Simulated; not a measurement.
# Ba2N: lattice vibrations and screening, part 3 of 3

The task, for Ba2N: find the equilibrium cell, compute its response, tighten the relaxation for response calculations and get the zone-centre modes.

DFT LDA, scalar-relativistic, plane waves, PAW. Earlier steps stand in the parts before.

## Step 5: Relaxing to 0.001 eV/Å, with the smearing for a metal

The response runs start from a cell at rest, found with their own mesh and filling of the bands.

Input file input.yaml:

```yaml
crystal:
  lattice:
    - [1.9282299734, 1.1132640942, 7.3937857933]
    - [-1.9282299734, 1.1132640942, 7.3937857933]
    - [0.0, -2.2265281885, 7.3937857933]
  atoms:
    - { symbol: Ba, position: [0.2669700635, 0.2669700635, 0.2669700635] }
    - { symbol: Ba, position: [0.7330299365, 0.7330299365, 0.7330299365] }
    - { symbol: "N", position: [0.0, 0.0, 0.0] }
basis:
  ecutwfc: 420
kpoints:
  mp_grid: { grid: [12, 12, 12] }
hamiltonian:
  xc: lda
scf:
  occupations: { method: fermi_dirac, width: 0.15 }
output:
  forces: true
  stress: true
  eigenvalues: true
relax:
  adjacent_minimum: "off"
  f_tol: 0.001
  max_steps: 60
  cell: { stress_tol: 0.01 }
```

Run with:

```
> dft run input.yaml --threads 1 --pin off --max-ram 3072MiB --backend cpu --events-out ev --progress --plain --runs-dir out
```

The log of the run:

```text
Warning: RAYON_NUM_THREADS=1 ignored (pool sized by the plan → 1); use --threads N
basis.fft_grid_basis auto: the FFT boxes are laid along the combinations [[1, 0, -1], [0, 1, -1], [0, 0, 1]] of the cell's own vectors, 3.856, 3.856 and 7.722 Å long. The dense box has 27×27×54 points. Along the cell's own vectors, as sized, it would have 54×54×54, 4.00 times as many. Of the 12 symmetry operations that the crystal satisfies within crystal.symmetry.tolerance (time reversal apart; of a slab, those that keep its plane) the dense box along the cell's own vectors carries 12, and the one as laid loses 8 of those. basis.fft_grid_basis: typed keeps the cell's own vectors: state it where this run's energies or levels are differenced outside the engine with another run's, or held beside a run that keeps those vectors.
Engine: dft, x86_64-unknown-linux-gnu
Pseudopotentials: kind: paw
Pseudopotential: Ba, paw, valence charge 10, recommended cutoff 420 eV (normal), Ba.paw
Pseudopotential: N, paw, valence charge 5, recommended cutoff 420 eV (normal), N.paw
Functional definition: SPW92
  exchange = slater_x
  correlation = pw_c
Crystal: 3 atoms, lattice volume = 95.230 Å³
Basis set: ecut = 420 eV, 1891 PW (Γ), FFT grids on a1−a3, a2−a3, a3
Bands: 17, of which v1, the nominal top of the filled ones, is band 13 counted from 1 (12 counted from 0)
Symmetry: 12 space group operations
Space group: R-3m (ITA 166), of the structure as read, at distance tolerance 4.6e-5 Å
k-points: 189 of 1728
Non-local potential: Ba, projectors of the file, l = 0: 3, l = 1: 2, l = 2: 2, l = 3: 2
Non-local potential: N, projectors of the file, l = 0: 2, l = 1: 2, l = 2: 1
PAW form: soft (Blöchl's): semilocal exchange-correlation on the pseudo side does not see the compensation charge
PAW frozen core: Ba, regenerated for the run's functional, and the local potential with it (the file was generated under x = pbe(κ = 0.804, μ = 0.2195149727645171), c = pbe(β = 0.06672455060314922))
PAW frozen core: N, regenerated for the run's functional, and the local potential with it (the file was generated under x = pbe(κ = 0.804, μ = 0.2195149727645171), c = pbe(β = 0.06672455060314922))
PAW one-centre angular grid: Ba, 194 points (default); XC on 64 Gauss nodes
PAW one-centre angular grid: N, 110 points (default); XC on 64 Gauss nodes
Initial density: superposition of atomic densities (neutral atoms: chi_scale 0, normalization atom), corrected by the library's trained network
Initial wavefunctions: pseudopotential atomic-orbital guess
Functional: x = slater, c = lda
SCF iter   1: F=—  HF=-11934.860651 eV  |F-HF|=—  |Δ(HF+E_count)|=         —  Δρ=1.33e-2  dr2=2.72e-1  ethr=1.77e-3  ⟨swp⟩=6.8  Hψ=19316  notcnv=0
preconditioner: auto → Kerker (q_TF=auto, 2.183 Å⁻¹)  [metal: Δε(μ)=0.005 eV  Ē_g=10.967 eV  σ=0.150 eV  W_gap=0.01  n_scr=16 (ndim 8)  ℏωp=17.4 eV  f_vac=0.000  D(μ)=1.80/eV (n_scr^D=4)]
SCF iter   2: F=—  HF=-11934.819919 eV  |F-HF|=—  |Δ(HF+E_count)|=   4.07e-2  Δρ=6.52e-3  dr2=3.75e-2  ethr=1.09e-3  ⟨swp⟩=2.2  Hψ=6314  notcnv=0
SCF iter   3: F=—  HF=-11934.814242 eV  |F-HF|=—  |Δ(HF+E_count)|=   5.68e-3  Δρ=2.12e-3  dr2=5.98e-3  ethr=1.50e-4  ⟨swp⟩=2.0  Hψ=3787  notcnv=0
SCF iter   4: F=—  HF=-11934.813320 eV  |F-HF|=—  |Δ(HF+E_count)|=   9.22e-4  Δρ=4.14e-4  dr2=7.41e-4  ethr=2.39e-5  ⟨swp⟩=1.0  Hψ=3213  notcnv=0
SCF iter   5: F=—  HF=-11934.813252 eV  |F-HF|=—  |Δ(HF+E_count)|=   6.85e-5  Δρ=1.97e-4  dr2=1.48e-4  ethr=2.97e-6  ⟨swp⟩=2.2  Hψ=4510  notcnv=0
SCF iter   6: F=—  HF=-11934.813228 eV  |F-HF|=—  |Δ(HF+E_count)|=   2.41e-5  Δρ=4.64e-5  dr2=4.87e-6  ethr=5.93e-7  ⟨swp⟩=1.7  Hψ=3379  notcnv=0
SCF iter   7: F=—  HF=-11934.813227 eV  |F-HF|=—  |Δ(HF+E_count)|=   4.83e-7  Δρ=7.35e-6  dr2=7.64e-8  ethr=4.00e-10  ⟨swp⟩=5.2  Hψ=18877  notcnv=0
SCF iter   8: F=-11934.813227 eV  HF=-11934.813227 eV  |F-HF|=7.77e-10  |Δ(HF+E_count)|=   1.70e-8  Δρ=1.83e-6  dr2=5.40e-9  ethr=3.06e-10  ⟨swp⟩=2.9  Hψ=11586  notcnv=0
SCF 1 converged in 8 iterations: F = -11934.813227 eV  dr2 = 5.40e-9
relax step   1: F+E_penalty+E_count = -11934.81322732 eV  Δ(F+E_penalty+E_count) = +0.000e0 eV  max|allowed force component| = 7.983e-3 eV/Å  Δτ_max = 0.0000 Å  P = +0.008 GPa  Ω = 95.230 Å³  (8 SCF iters, dr2 threshold 1.00e-7 eV, accepted)
Crystal: 3 atoms, lattice volume = 95.060 Å³
Initial density: handed on by an earlier stage of this run
Initial wavefunctions: those handed on with the density
iter 1 solved again at ethr=1.59e-5 eV; its pass at ethr=3.10e-3 eV (dr2=3.96e-3 eV) is discarded
SCF iter   1: F=—  HF=-11934.813434 eV  |F-HF|=—  |Δ(HF+E_count)|=         —  Δρ=1.17e-3  dr2=3.95e-3  ethr=1.59e-5  ⟨swp⟩=1.4  Hψ=18721  notcnv=0
preconditioner: auto → Kerker (q_TF=auto, 2.184 Å⁻¹)  [metal: Δε(μ)=0.003 eV  Ē_g=11.007 eV  σ=0.150 eV  W_gap=0.01  n_scr=16 (ndim 8)  ℏωp=17.5 eV  f_vac=0.000  D(μ)=1.74/eV (n_scr^D=4)]
SCF iter   2: F=—  HF=-11934.813014 eV  |F-HF|=—  |Δ(HF+E_count)|=   4.20e-4  Δρ=5.85e-4  dr2=7.31e-4  ethr=1.58e-5  ⟨swp⟩=2.0  Hψ=3765  notcnv=0
SCF iter   3: F=—  HF=-11934.812917 eV  |F-HF|=—  |Δ(HF+E_count)|=   9.79e-5  Δρ=2.36e-4  dr2=4.53e-4  ethr=2.92e-6  ⟨swp⟩=2.0  Hψ=3711  notcnv=0
SCF iter   4: F=—  HF=-11934.812827 eV  |F-HF|=—  |Δ(HF+E_count)|=   9.00e-5  Δρ=7.87e-5  dr2=8.56e-6  ethr=1.81e-6  ⟨swp⟩=2.8  Hψ=5207  notcnv=0
SCF iter   5: F=—  HF=-11934.812824 eV  |F-HF|=—  |Δ(HF+E_count)|=   2.67e-6  Δρ=2.13e-5  dr2=8.12e-7  ethr=3.42e-8  ⟨swp⟩=2.6  Hψ=5396  notcnv=0
SCF iter   6: F=—  HF=-11934.812824 eV  |F-HF|=—  |Δ(HF+E_count)|=   4.78e-8  Δρ=4.09e-6  dr2=2.13e-8  ethr=3.25e-9  ⟨swp⟩=3.0  Hψ=5743  notcnv=0
SCF iter   7: F=-11934.812824 eV  HF=-11934.812824 eV  |F-HF|=4.09e-10  |Δ(HF+E_count)|=   8.13e-9  Δρ=9.80e-7  dr2=1.51e-9  ethr=1.59e-11  ⟨swp⟩=5.6  Hψ=15500  notcnv=0
SCF 2 converged in 7 iterations: F = -11934.812824 eV  dr2 = 1.51e-9
relax step   2: F+E_penalty+E_count = -11934.81282383 eV  Δ(F+E_penalty+E_count) = +4.035e-4 eV  max|allowed force component| = 7.312e-2 eV/Å  Δτ_max = 0.0095 Å  P = -0.138 GPa  Ω = 95.060 Å³  energy of the carried Pulay correction = +1.320e-4 eV  (7 SCF iters, dr2 threshold 3.98e-9 eV, rejected (line search))
Crystal: 3 atoms, lattice volume = 95.182 Å³
iter 1 solved again at ethr=1.26e-5 eV; its pass at ethr=3.10e-3 eV (dr2=3.15e-3 eV) is discarded
SCF iter   1: F=—  HF=-11934.813756 eV  |F-HF|=—  |Δ(HF+E_count)|=         —  Δρ=1.02e-3  dr2=3.08e-3  ethr=1.26e-5  ⟨swp⟩=1.3  Hψ=18714  notcnv=0
preconditioner: auto → Kerker (q_TF=auto, 2.183 Å⁻¹)  [metal: Δε(μ)=0.002 eV  Ē_g=11.037 eV  σ=0.150 eV  W_gap=0.00  n_scr=16 (ndim 8)  ℏωp=17.4 eV  f_vac=0.000  D(μ)=1.75/eV (n_scr^D=4)]
SCF iter   2: F=—  HF=-11934.813425 eV  |F-HF|=—  |Δ(HF+E_count)|=   3.31e-4  Δρ=5.10e-4  dr2=5.78e-4  ethr=1.23e-5  ⟨swp⟩=2.0  Hψ=3760  notcnv=0
SCF iter   3: F=—  HF=-11934.813349 eV  |F-HF|=—  |Δ(HF+E_count)|=   7.68e-5  Δρ=2.07e-4  dr2=3.59e-4  ethr=2.31e-6  ⟨swp⟩=2.0  Hψ=3697  notcnv=0
SCF iter   4: F=—  HF=-11934.813277 eV  |F-HF|=—  |Δ(HF+E_count)|=   7.15e-5  Δρ=6.91e-5  dr2=6.19e-6  ethr=1.43e-6  ⟨swp⟩=2.8  Hψ=5210  notcnv=0
SCF iter   5: F=—  HF=-11934.813276 eV  |F-HF|=—  |Δ(HF+E_count)|=   1.58e-6  Δρ=1.78e-5  dr2=6.36e-7  ethr=2.47e-8  ⟨swp⟩=2.5  Hψ=5520  notcnv=0
SCF iter   6: F=—  HF=-11934.813276 eV  |F-HF|=—  |Δ(HF+E_count)|=   7.97e-8  Δρ=3.56e-6  dr2=1.63e-8  ethr=2.55e-9  ⟨swp⟩=2.9  Hψ=5672  notcnv=0
SCF iter   7: F=—  HF=-11934.813276 eV  |F-HF|=—  |Δ(HF+E_count)|=   6.08e-9  Δρ=8.62e-7  dr2=1.17e-9  ethr=6.52e-11  ⟨swp⟩=1.5  Hψ=3353  notcnv=0
SCF iter   8: F=—  HF=-11934.813276 eV  |F-HF|=—  |Δ(HF+E_count)|=  4.07e-10  Δρ=1.77e-7  dr2=5.75e-11  ethr=4.69e-12  ⟨swp⟩=2.6  Hψ=5438  notcnv=0
SCF iter   9: F=—  HF=-11934.813276 eV  |F-HF|=—  |Δ(HF+E_count)|=    0.00e0  Δρ=4.83e-8  dr2=4.21e-12  ethr=1.00e-12  ⟨swp⟩=1.0  Hψ=3213  notcnv=0
SCF iter  10: F=-11934.813276 eV  HF=-11934.813276 eV  |F-HF|=1.82e-12  |Δ(HF+E_count)|=  1.82e-12  Δρ=1.15e-8  dr2=1.88e-13  ethr=1.00e-12  ⟨swp⟩=5.1  Hψ=13303  notcnv=0
SCF 3 converged in 10 iterations: F = -11934.813276 eV  dr2 = 1.88e-13
relax step   3: F+E_penalty+E_count = -11934.81327565 eV  Δ(F+E_penalty+E_count) = -4.833e-5 eV  max|allowed force component| = 1.718e-4 eV/Å  Δτ_max = 0.0014 Å  P = -0.002 GPa  Ω = 95.182 Å³  energy of the carried Pulay correction = +3.720e-5 eV  (10 SCF iters, accepted)
Crystal: 3 atoms, lattice volume = 95.156 Å³
iter 1 solved again at ethr=1.10e-9 eV; its pass at ethr=3.10e-3 eV (dr2=2.75e-7 eV) is discarded
SCF iter   1: F=—  HF=-11934.813297 eV  |F-HF|=—  |Δ(HF+E_count)|=         —  Δρ=1.99e-5  dr2=4.51e-7  ethr=1.10e-9  ⟨swp⟩=3.3  Hψ=22616  notcnv=0
preconditioner: auto → Kerker (q_TF=auto, 2.183 Å⁻¹)  [metal: Δε(μ)=0.007 eV  Ē_g=11.027 eV  σ=0.150 eV  W_gap=0.01  n_scr=16 (ndim 8)  ℏωp=17.4 eV  f_vac=0.000  D(μ)=1.75/eV (n_scr^D=4)]
SCF iter   2: F=—  HF=-11934.813297 eV  |F-HF|=—  |Δ(HF+E_count)|=   4.82e-8  Δρ=1.14e-5  dr2=1.47e-7  ethr=1.10e-9  ⟨swp⟩=2.2  Hψ=4075  notcnv=0
SCF iter   3: F=—  HF=-11934.813297 eV  |F-HF|=—  |Δ(HF+E_count)|=   1.75e-9  Δρ=8.84e-6  dr2=1.03e-7  ethr=5.87e-10  ⟨swp⟩=2.7  Hψ=5388  notcnv=0
SCF iter   4: F=—  HF=-11934.813297 eV  |F-HF|=—  |Δ(HF+E_count)|=   1.38e-8  Δρ=1.23e-6  dr2=1.71e-9  ethr=4.12e-10  ⟨swp⟩=2.0  Hψ=3813  notcnv=0
SCF iter   5: F=-11934.813297 eV  HF=-11934.813297 eV  |F-HF|=7.28e-12  |Δ(HF+E_count)|=  4.04e-10  Δρ=2.63e-7  dr2=1.36e-10  ethr=1.08e-12  ⟨swp⟩=4.7  Hψ=11772  notcnv=0
the search or the solves at the SCF's close seem to have found levels that the self-consistency loop had missed (the run counts 2). By its estimate they hold 7.16e-12 electrons. The energies and the density leave them out; if the run goes on with those levels, later outputs use occupations computed again with them
SCF 4 converged in 5 iterations: F = -11934.813297 eV  dr2 = 1.36e-10
relax step   4: F+E_penalty+E_count = -11934.81329671 eV  Δ(F+E_penalty+E_count) = -2.105e-5 eV  max|allowed force component| = 1.077e-4 eV/Å  Δτ_max = 0.0003 Å  P = +0.002 GPa  Ω = 95.156 Å³  energy of the carried Pulay correction = +5.731e-5 eV  (5 SCF iters, dr2 threshold 2.70e-10 eV, accepted)
Initial wavefunctions: pseudopotential atomic-orbital guess (no wavefunctions were taken with the density)
iter 1 solved again at ethr=1.63e-6 eV; its pass at ethr=3.10e-3 eV (dr2=4.08e-4 eV) is discarded
SCF iter   1: F=—  HF=-11934.813243 eV  |F-HF|=—  |Δ(HF+E_count)|=         —  Δρ=3.15e-6  dr2=5.05e-9  ethr=1.63e-6  ⟨swp⟩=2.9  Hψ=26808  notcnv=0
eigensolver tolerance schedule: the retry pair's looser diagonalisation over-reported the residual by 80719.63 of it (diagonalisation noise at an unbounded share of the residual, at the tolerance the schedule requests for it); recorded, not acted on — ethr = c·dr2/N_el stays at c = 1.0e-1
SCF iter   2: F=—  HF=-11934.813243 eV  |F-HF|=—  |Δ(HF+E_count)|=   7.51e-7  Δρ=1.64e-6  dr2=1.18e-9  ethr=2.02e-11  ⟨swp⟩=3.2  Hψ=8566  notcnv=0
SCF iter   3: F=—  HF=-11934.813243 eV  |F-HF|=—  |Δ(HF+E_count)|=  3.64e-11  Δρ=1.03e-6  dr2=3.97e-10  ethr=4.70e-12  ⟨swp⟩=2.0  Hψ=3618  notcnv=0
SCF iter   4: F=—  HF=-11934.813243 eV  |F-HF|=—  |Δ(HF+E_count)|=  5.28e-11  Δρ=4.86e-7  dr2=2.44e-10  ethr=1.59e-12  ⟨swp⟩=3.0  Hψ=5779  notcnv=0
SCF iter   5: F=—  HF=-11934.813243 eV  |F-HF|=—  |Δ(HF+E_count)|=  4.00e-11  Δρ=6.33e-8  dr2=8.08e-12  ethr=1.00e-12  ⟨swp⟩=2.0  Hψ=3780  notcnv=0
SCF iter   6: F=-11934.813243 eV  HF=-11934.813243 eV  |F-HF|=3.64e-12  |Δ(HF+E_count)|=  1.82e-12  Δρ=1.66e-8  dr2=4.75e-13  ethr=1.00e-12  ⟨swp⟩=4.1  Hψ=14527  notcnv=0
SCF 5 converged in 6 iterations: F = -11934.813243 eV  dr2 = 4.75e-13
relax step   5: F+E_penalty+E_count = -11934.81324340 eV  Δ(F+E_penalty+E_count) = +5.330e-5 eV  max|allowed force component| = 1.015e-4 eV/Å  Δτ_max = 0.0000 Å  P = +0.001 GPa  Ω = 95.156 Å³  stress off target by 2.22e-3 GPa  SCF on the basis re-selected at this cell (its energy is not comparable with the rows above)  (6 SCF iters)
basis re-selected at this cell: Δ(F+E_penalty+E_count) = +5.330e-5 eV, ΔP = -0.001 GPa vs the last step (what re-selecting the basis moved, of the pressure what is left beyond the Pulay correction that the steps carried, after the strain that the cell walked since its last selection, with what the two solves' SCF thresholds leave and, on support functions, any second-order correction that the steps lacked; it is no measure of the basis error at this ecutwfc). This SCF's stress stands 2.22e-3 GPa from its target on what of the cell is left free (relax.cell.stress_tol is 1.00e-2 GPa) and its largest allowed force component is 1.02e-4 eV/Å (relax.f_tol is 1.00e-3 eV/Å): within both
SCF converged after 6 iterations
Free energy (F): -11934.813243 eV
Harris-Foulkes:  -11934.813243 eV  (|F-HF|=3.64e-12)
Internal energy: -11934.687793 eV  (E = F + TS)
E sigma→0 (E₀):  -11934.750518 eV
Entropy (-TS):   -0.125451 eV (-41.817 meV/atom)
Fermi energy:    8.498023 eV
--- Per-component energies (eV) ---
  E_band       = -92.077228
  E_kinetic    = 468.896968
  E_local      = -1195.116044  (includes V_loc(G=0)·N_el)
  E_nonlocal   = 168.520522
  E_hartree    = 455.963392
  E_xc         = -394.533721
  E_vxc        = -349.494103  (∫ρ·V_xc dr)
  E_paw        = -10233.184143  (= ΣΔE_a)
  E_vpaw       = -96.811430  (= ΣTr[D̂ρ^β])
  E_aug_tail   = 0.000081  (compensation charges beyond the density's cutoff)
  E_ewald      = -1205.879924
  E_core_change = 0.645075  (= ΣΔE_core)
  E_smearing   = -0.125451  (= −TS)
  E_closure    = 0.000000  (closes the sum)
  Σ components = -11934.813243   (vs F -11934.813243, Δ=0.00e0)
--- Forces (eV/Å), atoms counted from 1 ---
  atom   1  Ba    -0.00000000    -0.00000000     0.00010153
  atom   2  Ba     0.00000000     0.00000000    -0.00010153
  atom   3  N     -0.00000000     0.00000000     0.00000000
  max |Σ_I F_I| component: 2.31e-18 eV/Å
--- Stress (GPa, compression-positive) ---
        0.002221       0.000000      -0.000000
        0.000000       0.002221       0.000000
       -0.000000       0.000000      -0.001409
  P = ⅓ Tr σ = 0.0010 GPa (0.010 kbar)
--- Band table (eV; the first three rows and the last of 189) ---
  k-point 0: bands = ["-19.5244", "-19.3015", "-6.2581", "-4.0866", "-4.0651", "-4.0651", "-3.9447", "-3.9447", "-2.2178", "5.5018", "6.3570", "6.3570", "7.0755", "10.0551", "10.4711", "11.0991", "11.0991"]
  k-point 1: bands = ["-19.5091", "-19.2930", "-6.2407", "-4.2328", "-4.1070", "-4.0880", "-4.0383", "-3.9502", "-2.1515", "5.6468", "6.1875", "6.3985", "7.3932", "10.1383", "10.1927", "10.9795", "11.2194"]
  k-point 2: bands = ["-19.4665", "-19.2702", "-6.2078", "-4.5760", "-4.3350", "-4.2053", "-4.0529", "-3.9795", "-2.0623", "5.8824", "6.1902", "6.4999", "7.8583", "9.6481", "10.4456", "10.7321", "11.5120"]
  k-point 188: bands = ["-19.5190", "-19.3075", "-6.1974", "-4.2319", "-4.0605", "-4.0605", "-3.9495", "-3.9495", "-2.1365", "5.4143", "6.3622", "6.3622", "7.8405", "8.9531", "10.6627", "11.1503", "11.1503"]
--- Relaxed structure (4 steps of the walk, 3 accepted, 1 SCFs on fresh bases) ---
  F+E_penalty+E_count = -11934.81324340 eV   max|allowed force component| = 1.015e-4 eV/Å   (the final SCF, on the basis selected at the relaxed cell)
  cell:  # Å, volume = 95.1563 Å³
    - [1.928221862526976, 1.1132594113706178, 7.388098935196218]
    - [-1.928221862526976, 1.1132594113706178, 7.388098935196218]
    - [-2.1160700237702785e-19, -2.2265188227911965, 7.388098935188689]
  atoms:
    - { symbol: Ba, position: [0.26689233366593684, 0.26689233366593684, 0.2668923336659368] }
    - { symbol: Ba, position: [0.733107666334063, 0.733107666334063, 0.7331076663340629] }
    - { symbol: N, position: [-3.2585988131819915e-21, -3.2585988131820133e-21, -3.2585988131088268e-21] }
```

Wall time 3.3 min (1 thread of Intel Xeon at 2.50GHz (Skylake/Cascade Lake), shared host); peak memory 0.58 GiB.

Step by step:

| step | energy from step 1 (eV/cell) | largest force component (eV/Å) | pressure (GPa) | volume (Å³) |
| --- | --- | --- | --- | --- |
| 1 | 0.0000 | 0.0080 | 0.01 | 95.23 |
| 2 | 0.0004 | 0.0731 | -0.14 | 95.06 |
| 3 | 0.0000 | 0.0002 | 0.00 | 95.18 |
| 4 | -0.0001 | 0.0001 | 0.00 | 95.16 |
| 5 | 0.0000 | 0.0001 | 0.00 | 95.16 |

Step 1 is the start. Step 5 repeats the geometry before it on a plane-wave basis chosen anew for that cell, so its energy need not be comparable with the rows above. Step 2 was tried and not accepted.

Lengths and angles in the start's conventional setting:

|  | before | after | change |
| --- | --- | --- | --- |
| a (Å) | 3.856 | 3.856 | 0.0 % |
| b (Å) | 3.856 | 3.856 | 0.0 % |
| c (Å) | 22.181 | 22.164 | -0.1 % |
| volume (Å³/atom) | 31.74 | 31.72 | -0.1 % |
| shortest distance (Å) | 2.669 | 2.669 | 0.0 % |
| space group (0.01 Å) | R-3m | R-3m | same |

Forces and stress were held to the start's 12 operations: a distortion of lower symmetry was not tested.

## Step 6: Linear response at Γ

Input file input.yaml:

```yaml
crystal:
  lattice:
    - [1.9282218625, 1.1132594114, 7.3880989352]
    - [-1.9282218625, 1.1132594114, 7.3880989352]
    - [0.0, -2.2265188228, 7.3880989352]
  atoms:
    - { symbol: Ba, position: [0.2668923337, 0.2668923337, 0.2668923337] }
    - { symbol: Ba, position: [0.7331076663, 0.7331076663, 0.7331076663] }
    - { symbol: "N", position: [0.0, 0.0, 0.0] }
basis:
  ecutwfc: 420
kpoints:
  mp_grid: { grid: [12, 12, 12] }
hamiltonian:
  xc: lda
scf:
  occupations: { method: fermi_dirac, width: 0.15 }
output:
  eigenvalues: true
phonons:
  method: dfpt
  eigenvectors: true
```

Run with:

```
> dft run input.yaml --threads 1 --pin off --max-ram 3072MiB --backend cpu --events-out ev --progress --plain --runs-dir out
```

The log of the run:

```text
Warning: RAYON_NUM_THREADS=1 ignored (pool sized by the plan → 1); use --threads N
[... 7 set-up lines as earlier in the session ...]
Crystal: 3 atoms, lattice volume = 95.156 Å³
Basis set: ecut = 420 eV, 1891 PW (Γ), exchange–correlation on 108×108×108 points (8 copies of the dense FFT grid, shifted against one another)
Bands: 17, of which v1, the nominal top of the filled ones, is band 13 counted from 1 (12 counted from 0)
[... 1 set-up line as earlier in the session ...]
k-points: 476 of 1728 (irreducible under 2 space group operations, time reversal used)
[... 10 set-up lines as earlier in the session ...]
SCF iter   1: F=—  HF=-11934.860585 eV  |F-HF|=—  |Δ(HF+E_count)|=         —  Δρ=1.33e-2  dr2=2.71e-1  ethr=1.77e-3  ⟨swp⟩=6.7  Hψ=48557  notcnv=0
preconditioner: auto → Kerker (q_TF=auto, 2.183 Å⁻¹)  [metal: Δε(μ)=0.005 eV  Ē_g=10.967 eV  σ=0.150 eV  W_gap=0.01  n_scr=16 (ndim 8)  ℏωp=17.4 eV  f_vac=0.000  D(μ)=1.80/eV (n_scr^D=4)]
SCF iter   2: F=—  HF=-11934.819922 eV  |F-HF|=—  |Δ(HF+E_count)|=   4.07e-2  Δρ=6.51e-3  dr2=3.74e-2  ethr=1.08e-3  ⟨swp⟩=2.2  Hψ=15907  notcnv=0
SCF iter   3: F=—  HF=-11934.814262 eV  |F-HF|=—  |Δ(HF+E_count)|=   5.66e-3  Δρ=2.12e-3  dr2=5.98e-3  ethr=1.50e-4  ⟨swp⟩=2.0  Hψ=9538  notcnv=0
SCF iter   4: F=—  HF=-11934.813340 eV  |F-HF|=—  |Δ(HF+E_count)|=   9.22e-4  Δρ=4.13e-4  dr2=7.39e-4  ethr=2.39e-5  ⟨swp⟩=1.0  Hψ=8092  notcnv=0
SCF iter   5: F=—  HF=-11934.813272 eV  |F-HF|=—  |Δ(HF+E_count)|=   6.78e-5  Δρ=1.96e-4  dr2=1.48e-4  ethr=2.95e-6  ⟨swp⟩=2.2  Hψ=11394  notcnv=0
SCF iter   6: F=—  HF=-11934.813248 eV  |F-HF|=—  |Δ(HF+E_count)|=   2.39e-5  Δρ=4.66e-5  dr2=4.91e-6  ethr=5.93e-7  ⟨swp⟩=1.7  Hψ=8477  notcnv=0
SCF iter   7: F=—  HF=-11934.813247 eV  |F-HF|=—  |Δ(HF+E_count)|=   1.65e-6  Δρ=7.14e-6  dr2=7.67e-8  ethr=1.96e-8  ⟨swp⟩=2.0  Hψ=9798  notcnv=0
SCF iter   8: F=—  HF=-11934.813244 eV  |F-HF|=—  |Δ(HF+E_count)|=   2.86e-6  Δρ=1.82e-6  dr2=5.18e-9  ethr=3.07e-10  ⟨swp⟩=2.4  Hψ=13936  notcnv=0
SCF iter   9: F=—  HF=-11934.813244 eV  |F-HF|=—  |Δ(HF+E_count)|=  7.60e-10  Δρ=3.72e-7  dr2=2.77e-10  ethr=2.07e-11  ⟨swp⟩=2.8  Hψ=14614  notcnv=0
SCF iter  10: F=—  HF=-11934.813244 eV  |F-HF|=—  |Δ(HF+E_count)|=  2.18e-11  Δρ=9.01e-8  dr2=1.53e-11  ethr=1.11e-12  ⟨swp⟩=2.7  Hψ=12971  notcnv=0
SCF iter  11: F=-11934.813244 eV  HF=-11934.813244 eV  |F-HF|=1.09e-11  |Δ(HF+E_count)|=  9.09e-12  Δρ=2.83e-8  dr2=1.47e-12  ethr=1.00e-12  ⟨swp⟩=5.0  Hψ=35037  notcnv=0
the search or the solves at the SCF's close seem to have found levels that the self-consistency loop had missed (the run counts 2). By its estimate they hold 7.16e-12 electrons. The energies and the density leave them out; if the run goes on with those levels, later outputs use occupations computed again with them
SCF 1 converged in 11 iterations: F = -11934.813244 eV  dr2 = 1.47e-12
DFPT response loops at Γ: preconditioner auto → Kerker (q_TF=auto, 2.183 Å⁻¹) (partly filled bands, converged f_vac=0.000); β = 1.00, the filter's whole step (`scf.mixing.beta` (0.50) is not read by the response loops under this deck's `scf.mixing.preconditioner`; to damp them name `kerker` or `kerker_dos`, under which they read `scf.mixing.beta`, and type it under 1.00, their step now; both keys bind the ground state too); Broyden in place of MSR1
the response loops of the zone centre start from zero, take more passes and end by a threshold: the memory limit or budget leaves too little room for the subspace of the ground state's own states beside the solves, or none could be made (phonons.method)
```

It took 42 min on 1 thread of Intel Xeon at 2.50GHz (Skylake/Cascade Lake), shared host.

It was stopped at the time limit.

## Step 7: Results

What follows sums up all 3 parts. Changes of volume or cell count from the first structure of part 1.

| quantity | value |
| --- | --- |
| relaxed cell (conventional) | a = 3.856 Å, b = 3.856 Å, c = 22.164 Å, α = 90.00°, β = 90.00°, γ = 120.00° |
| space group (0.01 Å) | R-3m (No. 166) |
| volume | 31.72 Å³/atom |
| formation energy (elements from runs with the same settings, not shown) | -0.67 eV/atom |

**Reading.** The cell shrank by 9.4 % in volume on relaxing. LDA usually gives cells that are too small. 1 run did not end normally (timeout), so the aim is met only in part. Forces and stress now meet the tight thresholds. A spin-polarised run here lost its starting moments, which speaks against magnetism, though one start doesn't rule it out.
